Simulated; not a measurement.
# PRu2: one candidate structure, part 4 of 4

Aim: relax PRu2 from this start, structure listed in a database for this formula (Pnma, No. 62), and see where it ends.

DFT PBE, scalar-relativistic, plane waves, PAW. Earlier steps stand in the parts before.

## (5) A further run, with the input changed

Contents of input.yaml:

```yaml
crystal:
  lattice:
    - [5.87983175, 0.0, 0.0]
    - [0.0, 3.8854950472, 0.0]
    - [0.0, 0.0, 7.0127401863]
  atoms:
    - { symbol: P, position: [0.7496947006, 0.25, 0.610453976] }
    - { symbol: P, position: [0.2503052994, 0.75, 0.389546024] }
    - { symbol: P, position: [0.2496947006, 0.25, 0.889546024] }
    - { symbol: P, position: [0.7503052994, 0.75, 0.110453976] }
    - { symbol: Ru, position: [0.01415152, 0.75, 0.6524138415] }
    - { symbol: Ru, position: [0.98584848, 0.25, 0.3475861585] }
    - { symbol: Ru, position: [0.51415152, 0.75, 0.8475861585] }
    - { symbol: Ru, position: [0.48584848, 0.25, 0.1524138415] }
    - { symbol: Ru, position: [0.3608469367, 0.25, 0.5782541885] }
    - { symbol: Ru, position: [0.6391530633, 0.75, 0.4217458115] }
    - { symbol: Ru, position: [0.8608469367, 0.25, 0.9217458115] }
    - { symbol: Ru, position: [0.1391530633, 0.75, 0.0782541885] }
basis:
  ecutwfc: 420
kpoints:
  mp_grid: { grid: [6, 10, 6] }
hamiltonian:
  xc: pbe
scf:
  occupations: { method: gaussian, width: 0.1 }
output:
  forces: true
  eigenvalues: true
  stress: true
total_charge: -1
```

Launch:

```bash
dft run input.yaml --threads 1 --pin off --max-ram 2560MiB --backend cpu --events-out ev --progress --plain --runs-dir out
```

What it wrote, cut to the lines that bear on the results:

```text
Warning: RAYON_NUM_THREADS=1 ignored (pool sized by the plan → 1); use --threads N
[...]
Pseudopotentials: kind: paw
Pseudopotential: P, paw, valence charge 5, recommended cutoff 420 eV (normal), P.paw
Pseudopotential: Ru, paw, valence charge 16, recommended cutoff 420 eV (normal), Ru.paw
Functional definition: PBE
[...]
Crystal: 12 atoms, lattice volume = 160.213 Å³
[...]
  atom   5  Ru     0.04625298    -0.00000000    -0.14479580
  atom   6  Ru    -0.04625298    -0.00000000     0.14479580
  atom   7  Ru     0.04625298    -0.00000000     0.14479580
  atom   8  Ru    -0.04625298    -0.00000000    -0.14479580
[...]
--- Stress (GPa, compression-positive) ---
       -2.214956       0.000000       0.000000
        0.000000      -2.357832       0.000000
        0.000000       0.000000      -1.677246
  P = ⅓ Tr σ = -2.0833 GPa (-20.833 kbar)
--- Band table (eV; the first three rows and the last of 96) ---
[...]
```

Wall time 83 s (1 thread of Arm Neoverse V2, shared host); peak memory 1.1 GiB.

## (6) A look at that input

The program finished normally. That alone doesn't make the input a sound one.

Look at the input: total_charge is -1. The net charge is not the one intended, so the run treats another number of electrons.

The way back: delete total_charge (the default then holds).

| run | ending | energy change | pressure (GPa) | gap (eV) | force (eV/Å) | cycles | time |
| --- | --- | --- | --- | --- | --- | --- | --- |
| step 4 | converged | - | 0.0 | 0.00 | 0.01 | - | 9.2 min |
| altered | converged | not comparable | -2.1 | 0.00 | 0.15 | 7 | 83 s |

A change of charge puts the total energy on another scale; the pressure goes from 0.0 to -2.1 GPa and the largest force goes from 0.01 to 0.15 eV/Å. A charged periodic cell is neutralised by a uniform background, so its energy and pressure also depend on the cell's size.

## (7) Results

This closing draws on all 4 parts. Changes of volume or cell count from the first structure of part 1.

Formation energies count from the elements, computed with the same settings in runs not shown here.

```
                          quantity                                                                      value
                              cell  a = 5.880 Å, b = 3.885 Å, c = 7.013 Å, α = 90.00°, β = 90.00°, γ = 90.00°
                       space group                                                              Pnma (No. 62)
                            volume                                                              13.35 Å³/atom
                   gap on the mesh                                                               none (metal)
formation energy from the elements                                                             -0.408 eV/atom
```

**Reading.** The space group stayed Pnma, and from the first guess the volume went from 13.17 to 13.35 Å³/atom. With -0.41 eV/atom it lies under the elements, which doesn't yet make it stable against other compounds of them.
